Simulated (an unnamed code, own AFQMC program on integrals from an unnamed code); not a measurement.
# C₂H₇AlFNS (singlet): quantum Monte Carlo beside coupled cluster, def2-SVP

Aim: compute C₂H₇AlFNS (singlet) with auxiliary-field quantum Monte Carlo on the same integrals as coupled cluster, and set the energies side by side.

Method: def2-SVP, frozen cores; program: unnamed code, Gaussian basis, and an in-house AFQMC program on its integrals; all values are calculated.

To be run: CCSD(T) on RHF; PBE (unrestricted); CCSD(T) on RHF; r2SCAN (unrestricted); MP2 on RHF; PBE (unrestricted); PBE0 (unrestricted); r2SCAN (unrestricted); B3LYP (unrestricted); PBE0 (unrestricted); B3LYP (unrestricted); wB97M-V (unrestricted); wB97M-V (unrestricted); B2PLYP (unrestricted); B2PLYP (unrestricted); Phaseless AFQMC, CISD trial on RHF; UHF.

2 further runs of the same task are left out: 2 that didn't finish.

## Step 1: The system

The geometry is a PBE0/def2-SVP stationary point (not a proven minimum).

13 atoms, charge 0, spin multiplicity 1.

Atoms are counted from 1 here; the program's logs count them from 0.

Bond lengths: C1–N2 1.444 Å, C1–H7 1.108 Å, C1–H8 1.101 Å, C1–H9 1.108 Å, N2–C3 1.442 Å, N2–Al4 1.768 Å, C3–H10 1.102 Å, C3–H11 1.108 Å, C3–H12 1.108 Å, Al4–F5 1.665 Å, Al4–S6 2.177 Å, S6–H13 1.352 Å. Angles: N2–C1–H7 111.8°, N2–C1–H8 110.9°, N2–C1–H9 111.8°, H7–C1–H8 107.6°, H7–C1–H9 107.0°, H8–C1–H9 107.5°, C1–N2–C3 113.8°, C1–N2–Al4 123.1°, C3–N2–Al4 123.1°, N2–C3–H10 111.2°, N2–C3–H11 111.9°, N2–C3–H12 111.9°, H10–C3–H11 107.2°, H10–C3–H12 107.2°, H11–C3–H12 107.0°, N2–Al4–F5 119.3°, N2–Al4–S6 121.6°, F5–Al4–S6 119.1° and more.

## Step 2: CCSD(T) on RHF

in.yaml reads:

```yaml
crystal:
  periodic: [false, false, false]
  atoms:
    - {symbol: C, position_ang: [-1.038572, -1.354862, -0.150718]}
    - {symbol: N, position_ang: [-0.057781, -0.308428, 0.014069]}
    - {symbol: C, position_ang: [1.239155, -0.785925, 0.426650]}
    - {symbol: Al, position_ang: [-0.413301, 1.401674, -0.260132]}
    - {symbol: F, position_ang: [-1.943754, 1.849558, -0.740469]}
    - {symbol: S, position_ang: [1.102987, 2.939707, 0.016066]}
    - {symbol: H, position_ang: [-0.728657, -2.093427, -0.916177]}
    - {symbol: H, position_ang: [-2.007548, -0.937816, -0.464929]}
    - {symbol: H, position_ang: [-1.205403, -1.914625, 0.790744]}
    - {symbol: H, position_ang: [1.953689, 0.045497, 0.537785]}
    - {symbol: H, position_ang: [1.671420, -1.494554, -0.307082]}
    - {symbol: H, position_ang: [1.195013, -1.313254, 1.400021]}
    - {symbol: H, position_ang: [0.253053, 3.931855, -0.331030]}
basis:
  gaussian: {orbitals: def2-SVP}
magnetization: {spin_polarized: false}
correlation: {method: ccsd_t, electrons: outside_noble_gas, hamiltonian_folder: ham}
```

Started as:

```bash
dft run in.yaml --threads 1 --pin off --events-out ev --progress --plain --max-ram 16896MiB --backend cuda --devices 0, --max-vram 18GiB
```

The log of the run:

```text
Functional definition: HF
  name "HF"
  cite "Fock, Z. Phys. 61, 126 (1930) doi:10.1007/BF01340294"
  parent pbe
  exchange = exact_x
  correlation = 0
1248 factors; integrals over basis functions are off by at most 1.3e-3 eV
mean field evaluation 1: about -23749.4192 eV, gradient 4.0e1 eV
mean field evaluation 2: about -23749.5340 eV, gradient 4.0e1 eV
mean field evaluation 4: about -23753.2579 eV, gradient 3.7e0 eV
mean field evaluation 8: about -23753.3133 eV, gradient 2.3e-1 eV
mean field evaluation 16: about -23749.4183 eV, gradient 4.0e1 eV
mean field -23753.31362944 eV, -872.9181753076 hartree, gradient 2.1e-6 eV, S^2 0.000000; 0 other end points of the search recorded, 0 dependent functions left out
14 core orbitals not correlated: weight in the atoms' cores, before any rotation towards them, 1.000 or more for the frozen orbitals, at most 0.000 for the correlated occupied ones
reference -23753.31362944 eV, -872.9181753076 hartree; 18, 18 occupied and 95, 95 virtual orbitals, 1248 factors
second order -22.63552330 eV of doubles, -0.00000000 eV of singles
cycle   1  -23.52567611 eV  change   -8.9e-1 eV  update   1.1e-1
cycle   2  -24.08045662 eV  change   -5.5e-1 eV  update   3.1e-2
cycle   3  -24.22171741 eV  change   -1.4e-1 eV  update   1.7e-2
cycle   4  -24.21942089 eV  change    2.3e-3 eV  update   4.1e-3
cycle   5  -24.21716500 eV  change    2.3e-3 eV  update   1.7e-3
cycle   6  -24.21722135 eV  change   -5.6e-5 eV  update   6.6e-4
cycle   7  -24.21691842 eV  change    3.0e-4 eV  update   2.0e-4
cycle   8  -24.21690277 eV  change    1.6e-5 eV  update   8.0e-5
cycle   9  -24.21693431 eV  change   -3.2e-5 eV  update   2.3e-5
perturbative correction -0.61378639 eV, -0.0225562336 hartree
Total energy: -23778.14435013 eV, -873.8306874621 hartree
```

It took 4.2 s on 1 × NVIDIA H100 80GB HBM3 with 1 thread of AMD EPYC 7R13 (Zen 3), shared host; peak host memory 0.81 GiB.

From the report: correlation -24.8307 eV; T1 0.012; largest double amplitude 0.04.

This run also writes the integrals to the folder ham.

## Step 3: PBE (unrestricted)

in.yaml: that of step 2 with these lines changed.

```diff
@@ -18,3 +18,4 @@
   gaussian: {orbitals: def2-SVP}
-magnetization: {spin_polarized: false}
-correlation: {method: ccsd_t, electrons: outside_noble_gas, hamiltonian_folder: ham}
+magnetization: {spin_polarized: true, initial_magnetization: 0}
+hamiltonian: {xc: {name: PBE}}
+output: {orbitals: {seedname: orbitals}}
```

Started as:

```bash
dft run in.yaml --threads 1 --pin off --events-out ev --progress --plain --max-ram 5632MiB --backend cpu
```

The log of the run:

```text
Functional definition: PBE
  name "PBE"
  cite "Perdew, Burke & Ernzerhof, Phys. Rev. Lett. 77, 3865 (1996) doi:10.1103/PhysRevLett.77.3865"
  parent pbe
  parameter kappa = 0.804
  parameter beta = 0.06672455060314922
  exchange = pbe_x(kappa = kappa, mu = beta*pi^2/3)
  correlation = pbe_c(beta = beta)
1440 factors; their error is unknown
mean field evaluation 1: about -23792.0778 eV, gradient 5.3e1 eV
mean field evaluation 2: about -23738.1288 eV, gradient 1.1e2 eV
mean field evaluation 4: about -23804.7916 eV, gradient 9.0e0 eV
mean field evaluation 8: about -23805.0919 eV, gradient 2.6e-1 eV
mean field evaluation 16: about -23805.0091 eV, gradient 4.2e-4 eV
mean field -23805.00913772 eV, -874.8179501965 hartree, gradient 2.8e-5 eV, S^2 0.000000; 0 other end points of the search recorded, 0 dependent functions left out
reference -23805.00917675 eV, -874.8179516308 hartree; 32, 32 occupied and 95, 95 virtual orbitals, 1440 factors
Total energy: -23805.00917675 eV, -874.8179516308 hartree
```

Run time: 5.5 s. Hardware: 1 thread of AMD EPYC 7R13 (Zen 3), shared host; peak memory 0.72 GiB.

From the report: ⟨S²⟩ of the determinant 0.000 (pure singlet: 0.00).

## Step 4: CCSD(T) on RHF

in.yaml: that of step 3 with these lines changed.

```diff
@@ -17,5 +17,4 @@
 basis:
-  gaussian: {orbitals: def2-SVP}
-magnetization: {spin_polarized: true, initial_magnetization: 0}
-hamiltonian: {xc: {name: PBE}}
-output: {orbitals: {seedname: orbitals}}
+  gaussian: {orbitals: def2-TZVPP}
+magnetization: {spin_polarized: false}
+correlation: {method: ccsd_t, electrons: outside_noble_gas}
```

Started as:

```bash
dft run in.yaml --threads 1 --pin off --events-out ev --progress --plain --max-ram 16896MiB --backend cuda --devices 0, --max-vram 18GiB
```

The log of the run:

```text
Functional definition: HF
  name "HF"
  cite "Fock, Z. Phys. 61, 126 (1930) doi:10.1007/BF01340294"
  parent pbe
  exchange = exact_x
  correlation = 0
1808 factors; integrals over basis functions are off by at most 8.8e-4 eV
mean field evaluation 1: about -23761.9623 eV, gradient 4.6e1 eV
mean field evaluation 2: about -23762.2109 eV, gradient 4.6e1 eV
mean field evaluation 4: about -23766.8878 eV, gradient 4.3e0 eV
mean field evaluation 8: about -23766.9793 eV, gradient 3.7e-1 eV
mean field evaluation 16: about -23766.9801 eV, gradient 1.2e-6 eV
mean field -23766.98009532 eV, -873.4204086654 hartree, gradient 1.2e-6 eV, S^2 0.000000; 0 other end points of the search recorded, 0 dependent functions left out
14 core orbitals not correlated: weight in the atoms' cores, before any rotation towards them, 1.000 or more for the frozen orbitals, at most 0.000 for the correlated occupied ones
reference -23766.98009532 eV, -873.4204086654 hartree; 18, 18 occupied and 274, 274 virtual orbitals, 1808 factors
second order -28.97439056 eV of doubles, -0.00000000 eV of singles
cycle   1  -29.50965687 eV  change   -5.4e-1 eV  update   1.1e-1
cycle   2  -30.16345062 eV  change   -6.5e-1 eV  update   3.3e-2
cycle   3  -30.31438347 eV  change   -1.5e-1 eV  update   1.7e-2
cycle   4  -30.30323822 eV  change    1.1e-2 eV  update   4.1e-3
cycle   5  -30.30113025 eV  change    2.1e-3 eV  update   1.9e-3
cycle   6  -30.30181061 eV  change   -6.8e-4 eV  update   6.8e-4
cycle   7  -30.30140123 eV  change    4.1e-4 eV  update   2.5e-4
cycle   8  -30.30135062 eV  change    5.1e-5 eV  update   8.8e-5
cycle   9  -30.30140137 eV  change   -5.1e-5 eV  update   2.8e-5
cycle  10  -30.30140274 eV  change   -1.4e-6 eV  update   1.0e-5
perturbative correction -1.15865580 eV, -0.0425798152 hartree
Total energy: -23798.44015386 eV, -874.5765444922 hartree
```

It took 7.5 s on 1 × NVIDIA H100 80GB HBM3 with 1 thread of AMD EPYC 7R13 (Zen 3), shared host; peak host memory 0.87 GiB.

From the report: correlation -31.4601 eV; T1 0.011; largest double amplitude 0.02.

## Step 5: r2SCAN (unrestricted)

in.yaml: that of step 4 with these lines changed.

```diff
@@ -17,4 +17,4 @@
 basis:
-  gaussian: {orbitals: def2-TZVPP}
-magnetization: {spin_polarized: false}
-correlation: {method: ccsd_t, electrons: outside_noble_gas}
+  gaussian: {orbitals: def2-SVP}
+magnetization: {spin_polarized: true, initial_magnetization: 0}
+hamiltonian: {xc: {name: r2SCAN}}
```

Started as:

```bash
dft run in.yaml --threads 1 --pin off --events-out ev --progress --plain --max-ram 5632MiB --backend cpu
```

The log of the run:

```text
Functional definition: r2SCAN
  name "r2SCAN"
  cite "Furness, Kaplan, Ning, Perdew & Sun, J. Phys. Chem. Lett. 11, 8208 (2020) doi:10.1021/acs.jpclett.0c02405"
  cite "Furness, Kaplan, Ning, Perdew & Sun, J. Phys. Chem. Lett. 11, 9248 (2020) doi:10.1021/acs.jpclett.0c03077"
  parent r2scan
  parameter k0 = 0.174
  parameter k1 = 0.065
  parameter a1 = 4.9479
  exchange = r2scan_x(k0 = k0, k1 = k1, a1 = a1)
  correlation = r2scan_c
1440 factors; their error is unknown
mean field evaluation 1: about -23805.7599 eV, gradient 4.9e1 eV
mean field evaluation 2: about -23774.7664 eV, gradient 9.1e1 eV
mean field evaluation 4: about -23816.2425 eV, gradient 5.8e0 eV
mean field evaluation 8: about -23816.3714 eV, gradient 1.6e-1 eV
mean field evaluation 16: about -23816.2875 eV, gradient 3.1e-4 eV
mean field -23816.28753561 eV, -875.2324236742 hartree, gradient 3.6e-5 eV, S^2 0.000000; 0 other end points of the search recorded, 0 dependent functions left out
reference -23816.28754958 eV, -875.2324241876 hartree; 32, 32 occupied and 95, 95 virtual orbitals, 1440 factors
Total energy: -23816.28754958 eV, -875.2324241876 hartree
```

It took 12 s on 1 thread of AMD EPYC 7R13 (Zen 3), shared host; peak memory 0.72 GiB.

From the report: ⟨S²⟩ of the determinant 0.000 (pure singlet: 0.00).

## Step 6: MP2 on RHF

in.yaml: that of step 5 with these lines changed.

```diff
@@ -17,4 +17,4 @@
 basis:
-  gaussian: {orbitals: def2-SVP}
-magnetization: {spin_polarized: true, initial_magnetization: 0}
-hamiltonian: {xc: {name: r2SCAN}}
+  gaussian: {orbitals: "def2-QZVPP.json"}
+magnetization: {spin_polarized: false}
+correlation: {method: mp2, electrons: outside_noble_gas}
```

Started as:

```bash
dft run in.yaml --threads 1 --pin off --events-out ev --progress --plain --max-ram 16896MiB --backend cuda --devices 0, --max-vram 18GiB
```

The log of the run:

```text
Functional definition: HF
  name "HF"
  cite "Fock, Z. Phys. 61, 126 (1930) doi:10.1007/BF01340294"
  parent pbe
  exchange = exact_x
  correlation = 0
3445 factors; integrals over basis functions are off by at most 8.7e-4 eV
mean field evaluation 1: about -23762.3656 eV, gradient 4.8e1 eV
mean field evaluation 2: about -23762.5129 eV, gradient 4.8e1 eV
mean field evaluation 4: about -23767.7037 eV, gradient 4.5e0 eV
mean field evaluation 8: about -23767.7920 eV, gradient 3.7e-1 eV
mean field evaluation 16: about -23767.7929 eV, gradient 2.2e-6 eV
mean field -23767.79292008 eV, -873.4502794243 hartree, gradient 2.2e-6 eV, S^2 0.000000; 0 other end points of the search recorded, 0 dependent functions left out
14 core orbitals not correlated: weight in the atoms' cores, before any rotation towards them, 1.000 or more for the frozen orbitals, at most 0.000 for the correlated occupied ones
reference -23767.79292008 eV, -873.4502794243 hartree; 18, 18 occupied and 546, 546 virtual orbitals, 3445 factors
second order -31.24109176 eV of doubles, -0.00000000 eV of singles
Total energy: -23799.03401184 eV, -874.5983683706 hartree
```

Wall time 6.5 s (1 × NVIDIA H100 80GB HBM3 with 1 thread of AMD EPYC 7R13 (Zen 3), shared host); peak host memory 1.2 GiB.

## Step 7: PBE (unrestricted)

in.yaml: that of step 6 with these lines changed.

```diff
@@ -17,4 +17,5 @@
 basis:
-  gaussian: {orbitals: "def2-QZVPP.json"}
-magnetization: {spin_polarized: false}
-correlation: {method: mp2, electrons: outside_noble_gas}
+  gaussian: {orbitals: def2-TZVP}
+magnetization: {spin_polarized: true, initial_magnetization: 0}
+hamiltonian: {xc: {name: PBE}}
+output: {orbitals: {seedname: orbitals}}
```

Same command.

The log of the run:

```text
Functional definition: PBE
  name "PBE"
  cite "Perdew, Burke & Ernzerhof, Phys. Rev. Lett. 77, 3865 (1996) doi:10.1103/PhysRevLett.77.3865"
  parent pbe
  parameter kappa = 0.804
  parameter beta = 0.06672455060314922
  exchange = pbe_x(kappa = kappa, mu = beta*pi^2/3)
  correlation = pbe_c(beta = beta)
1499 factors; their error is unknown
mean field evaluation 1: about -23801.6106 eV, gradient 6.4e1 eV
mean field evaluation 2: about -23724.6096 eV, gradient 1.3e2 eV
mean field evaluation 4: about -23818.1203 eV, gradient 1.4e1 eV
mean field evaluation 8: about -23818.7944 eV, gradient 8.9e-2 eV
mean field evaluation 16: about -23818.7670 eV, gradient 6.2e-4 eV
mean field -23818.76696343 eV, -875.3235409659 hartree, gradient 2.3e-5 eV, S^2 0.000000; 0 other end points of the search recorded, 0 dependent functions left out
reference -23818.76701383 eV, -875.3235428181 hartree; 32, 32 occupied and 208, 208 virtual orbitals, 1499 factors
Total energy: -23818.76701383 eV, -875.3235428181 hartree
```

Wall time 4.2 s (1 × NVIDIA H100 80GB HBM3 with 1 thread of AMD EPYC 7R13 (Zen 3), shared host); peak host memory 0.89 GiB.

From the report: ⟨S²⟩ of the determinant 0.000 (pure singlet: 0.00).

## Step 8: PBE0 (unrestricted)

in.yaml: that of step 7 with these lines changed.

```diff
@@ -17,5 +17,5 @@
 basis:
-  gaussian: {orbitals: def2-TZVP}
+  gaussian: {orbitals: def2-SVP}
 magnetization: {spin_polarized: true, initial_magnetization: 0}
-hamiltonian: {xc: {name: PBE}}
+hamiltonian: {xc: {name: PBE0}}
 output: {orbitals: {seedname: orbitals}}
```

Started as:

```bash
dft run in.yaml --threads 1 --pin off --events-out ev --progress --plain --max-ram 5632MiB --backend cpu
```

The log of the run:

```text
Functional definition: PBE0
  name "PBE0"
  cite "Adamo & Barone, J. Chem. Phys. 110, 6158 (1999) doi:10.1063/1.478522"
  cite "Perdew, Burke & Ernzerhof, Phys. Rev. Lett. 77, 3865 (1996) doi:10.1103/PhysRevLett.77.3865"
  parent pbe
  parameter a = 0.25
  parameter kappa = 0.804
  parameter beta = 0.06672455060314922
  exchange = (1 - a)*pbe_x(kappa = kappa, mu = beta*pi^2/3) + a*exact_x
  correlation = pbe_c(beta = beta)
1248 factors; integrals over basis functions are off by at most 1.3e-3 eV
mean field evaluation 1: about -23798.8573 eV, gradient 4.3e1 eV
mean field evaluation 2: about -23787.2871 eV, gradient 6.7e1 eV
mean field evaluation 4: about -23806.9049 eV, gradient 3.1e0 eV
mean field evaluation 8: about -23807.1962 eV, gradient 2.2e-1 eV
mean field evaluation 16: about -23807.1964 eV, gradient 5.4e-5 eV
mean field -23807.19641001 eV, -874.8983309705 hartree, gradient 5.4e-5 eV, S^2 0.000000; 0 other end points of the search recorded, 0 dependent functions left out
reference -23807.19643988 eV, -874.8983320684 hartree; 32, 32 occupied and 95, 95 virtual orbitals, 1248 factors
Total energy: -23807.19643988 eV, -874.8983320684 hartree
```

Wall time 7 s (1 thread of AMD EPYC 7R13 (Zen 3), shared host); peak memory 0.72 GiB.

From the report: ⟨S²⟩ of the determinant 0.000 (pure singlet: 0.00).

## Step 9: r2SCAN (unrestricted)

in.yaml: that of step 8 with these lines changed.

```diff
@@ -17,5 +17,4 @@
 basis:
-  gaussian: {orbitals: def2-SVP}
+  gaussian: {orbitals: def2-TZVP}
 magnetization: {spin_polarized: true, initial_magnetization: 0}
-hamiltonian: {xc: {name: PBE0}}
-output: {orbitals: {seedname: orbitals}}
+hamiltonian: {xc: {name: r2SCAN}}
```

Started as:

```bash
dft run in.yaml --threads 1 --pin off --events-out ev --progress --plain --max-ram 16896MiB --backend cuda --devices 0, --max-vram 18GiB
```

The log of the run:

```text
Functional definition: r2SCAN
  name "r2SCAN"
  cite "Furness, Kaplan, Ning, Perdew & Sun, J. Phys. Chem. Lett. 11, 8208 (2020) doi:10.1021/acs.jpclett.0c02405"
  cite "Furness, Kaplan, Ning, Perdew & Sun, J. Phys. Chem. Lett. 11, 9248 (2020) doi:10.1021/acs.jpclett.0c03077"
  parent r2scan
  parameter k0 = 0.174
  parameter k1 = 0.065
  parameter a1 = 4.9479
  exchange = r2scan_x(k0 = k0, k1 = k1, a1 = a1)
  correlation = r2scan_c
1499 factors; their error is unknown
mean field evaluation 1: about -23815.7566 eV, gradient 5.8e1 eV
mean field evaluation 2: about -23769.8084 eV, gradient 1.1e2 eV
mean field evaluation 4: about -23829.7514 eV, gradient 8.6e0 eV
mean field evaluation 8: about -23829.9992 eV, gradient 3.6e-1 eV
mean field evaluation 16: about -23829.9662 eV, gradient 4.9e-4 eV
mean field -23829.96617281 eV, -875.7351043195 hartree, gradient 6.4e-5 eV, S^2 0.000000; 0 other end points of the search recorded, 0 dependent functions left out
reference -23829.96619016 eV, -875.7351049570 hartree; 32, 32 occupied and 208, 208 virtual orbitals, 1499 factors
Total energy: -23829.96619016 eV, -875.7351049570 hartree
```

Wall time 5.5 s (1 × NVIDIA H100 80GB HBM3 with 1 thread of AMD EPYC 7R13 (Zen 3), shared host); peak host memory 0.95 GiB.

From the report: ⟨S²⟩ of the determinant 0.000 (pure singlet: 0.00).

## Step 10: B3LYP (unrestricted)

in.yaml: that of step 9 with these lines changed.

```diff
@@ -17,4 +17,4 @@
 basis:
-  gaussian: {orbitals: def2-TZVP}
+  gaussian: {orbitals: def2-SVP}
 magnetization: {spin_polarized: true, initial_magnetization: 0}
-hamiltonian: {xc: {name: r2SCAN}}
+hamiltonian: {xc: {name: B3LYP}}
```

Started as:

```bash
dft run in.yaml --threads 1 --pin off --events-out ev --progress --plain --max-ram 5632MiB --backend cpu
```

The log of the run:

```text
Functional definition: B3LYP
  name "B3LYP"
  cite "Stephens, Devlin, Chabalowski & Frisch, J. Phys. Chem. 98, 11623 (1994) doi:10.1021/j100096a001"
  cite "Becke, Phys. Rev. A 38, 3098 (1988) doi:10.1103/PhysRevA.38.3098"
  cite "Lee, Yang & Parr, Phys. Rev. B 37, 785 (1988) doi:10.1103/PhysRevB.37.785"
  cite "Vosko, Wilk & Nusair, Can. J. Phys. 58, 1200 (1980) doi:10.1139/p80-159"
  parameter a0 = 0.2
  parameter ax = 0.72
  parameter ac = 0.81
  exchange = (1 - a0 - ax)*slater_x + ax*b88_x + a0*exact_x
  correlation = (1 - ac)*vwn_rpa_c + ac*lyp_c
1248 factors; integrals over basis functions are off by at most 1.3e-3 eV
mean field evaluation 1: about -23811.8493 eV, gradient 4.8e1 eV
mean field evaluation 2: about -23790.8191 eV, gradient 8.2e1 eV
mean field evaluation 4: about -23821.8006 eV, gradient 4.6e0 eV
mean field evaluation 8: about -23822.0792 eV, gradient 6.5e-1 eV
mean field evaluation 16: about -23822.0814 eV, gradient 1.1e-4 eV
mean field -23822.08141800 eV, -875.4453449249 hartree, gradient 3.5e-5 eV, S^2 0.000000; 0 other end points of the search recorded, 0 dependent functions left out
reference -23822.08167972 eV, -875.4453545429 hartree; 32, 32 occupied and 95, 95 virtual orbitals, 1248 factors
Total energy: -23822.08167972 eV, -875.4453545429 hartree
```

It took 7 s on 1 thread of AMD EPYC 7R13 (Zen 3), shared host; peak memory 0.72 GiB.

From the report: ⟨S²⟩ of the determinant 0.000 (pure singlet: 0.00).

## Step 11: PBE0 (unrestricted)

in.yaml: that of step 10 with these lines changed.

```diff
@@ -17,4 +17,5 @@
 basis:
-  gaussian: {orbitals: def2-SVP}
+  gaussian: {orbitals: def2-TZVP}
 magnetization: {spin_polarized: true, initial_magnetization: 0}
-hamiltonian: {xc: {name: B3LYP}}
+hamiltonian: {xc: {name: PBE0}}
+output: {orbitals: {seedname: orbitals}}
```

Started as:

```bash
dft run in.yaml --threads 1 --pin off --events-out ev --progress --plain --max-ram 16896MiB --backend cuda --devices 0, --max-vram 18GiB
```

The log of the run:

```text
Functional definition: PBE0
  name "PBE0"
  cite "Adamo & Barone, J. Chem. Phys. 110, 6158 (1999) doi:10.1063/1.478522"
  cite "Perdew, Burke & Ernzerhof, Phys. Rev. Lett. 77, 3865 (1996) doi:10.1103/PhysRevLett.77.3865"
  parent pbe
  parameter a = 0.25
  parameter kappa = 0.804
  parameter beta = 0.06672455060314922
  exchange = (1 - a)*pbe_x(kappa = kappa, mu = beta*pi^2/3) + a*exact_x
  correlation = pbe_c(beta = beta)
1529 factors; their error is unknown
mean field evaluation 1: about -23809.9182 eV, gradient 5.1e1 eV
mean field evaluation 2: about -23790.9287 eV, gradient 8.3e1 eV
mean field evaluation 4: about -23820.6452 eV, gradient 4.7e0 eV
mean field evaluation 8: about -23820.7217 eV, gradient 1.3e-1 eV
mean field evaluation 16: about -23820.7602 eV, gradient 3.2e-4 eV
mean field -23820.76018556 eV, -875.3967905280 hartree, gradient 4.0e-5 eV, S^2 0.000000; 0 other end points of the search recorded, 0 dependent functions left out
reference -23820.76022233 eV, -875.3967918795 hartree; 32, 32 occupied and 208, 208 virtual orbitals, 1529 factors
Total energy: -23820.76022233 eV, -875.3967918795 hartree
```

It took 7 s on 1 × NVIDIA H100 80GB HBM3 with 1 thread of AMD EPYC 7R13 (Zen 3), shared host; peak host memory 0.88 GiB.

From the report: ⟨S²⟩ of the determinant 0.000 (pure singlet: 0.00).

(Continued in part 2 of 2.)
